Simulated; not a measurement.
# ZrNbCN under changes of volume

One of the cells (11.962 Å³/atom); the others are scaled copies at fixed shape and fractional positions:

```xyz
4
Lattice="1.6140 0.9318 5.3024 -1.6140 0.9318 5.3024 0.0000 -1.8637 5.3024" Properties=species:S:1:pos:R:3 pbc="T T T"
Nb    0.0000    0.0000    4.0281
Zr    0.0000    0.0000   11.8930
N     0.0000    0.0000    7.9919
C     0.0000    0.0000   15.8551
```

The cell comes from a database or a generator and needn't be the stable form of this composition.

- Program: an electronic-structure code
- Functional: LDA
- Potentials or basis: built-in PAW
- Cutoff: 420 eV (not typed: the program's choice for these potentials)
- k mesh: 10 × 10 × 10
- Occupations: fermi-dirac, width 0.05 eV
- Spin: no spin polarisation

```csv
volume (Å³/atom),energy over the lowest point (meV/atom),pressure (GPa),largest force (eV/Å)
11.245,0.00,1.2,0.418
11.484,2.96,-5.0,0.318
11.723,?,?,?
11.962,34.13,-15.5,0.136
12.202,60.59,-19.9,0.061
12.441,93.29,-23.8,0.030
12.680,131.60,-27.4,0.096
```

Q: What does the run at 11.723 Å³/atom give?

A: Energy over the lowest point 14.63 meV/atom; pressure -10.5 GPa; largest force 0.225 eV/Å.

Worked out: A Birch-Murnaghan fit of order 3 (a polynomial in V^(-2/3)) to the other rows has its minimum at 11.29 Å³/atom with B0 = V·E''(V) = 300 GPa and B' = 4.2 at fixed shape and positions, which overstates the stiffness. It gives 14.65 meV/atom at 11.723 Å³/atom, against the run's 14.63, and -dE/dV = -10.5 GPa, against -10.5.

Energies are extrapolated to zero smearing.

Caveats: the PAW data sets come from PBE, with cores solved anew for the run's functional, which leaves a small shift of forces and pressure.

Run times: 7 timed runs behind this (LDA single point; inputs of 4 atoms) took 4.8 to 7.4 s of wall time each (median 5.4 s), on 2 threads of Arm Neoverse V2. Launch command: `dft run input.yaml --threads 2 --pin off --max-ram 5632MiB --backend cpu --events-out ev --progress --plain --runs-dir out`. The hosts were shared, so the times are rough. The program was a development build.
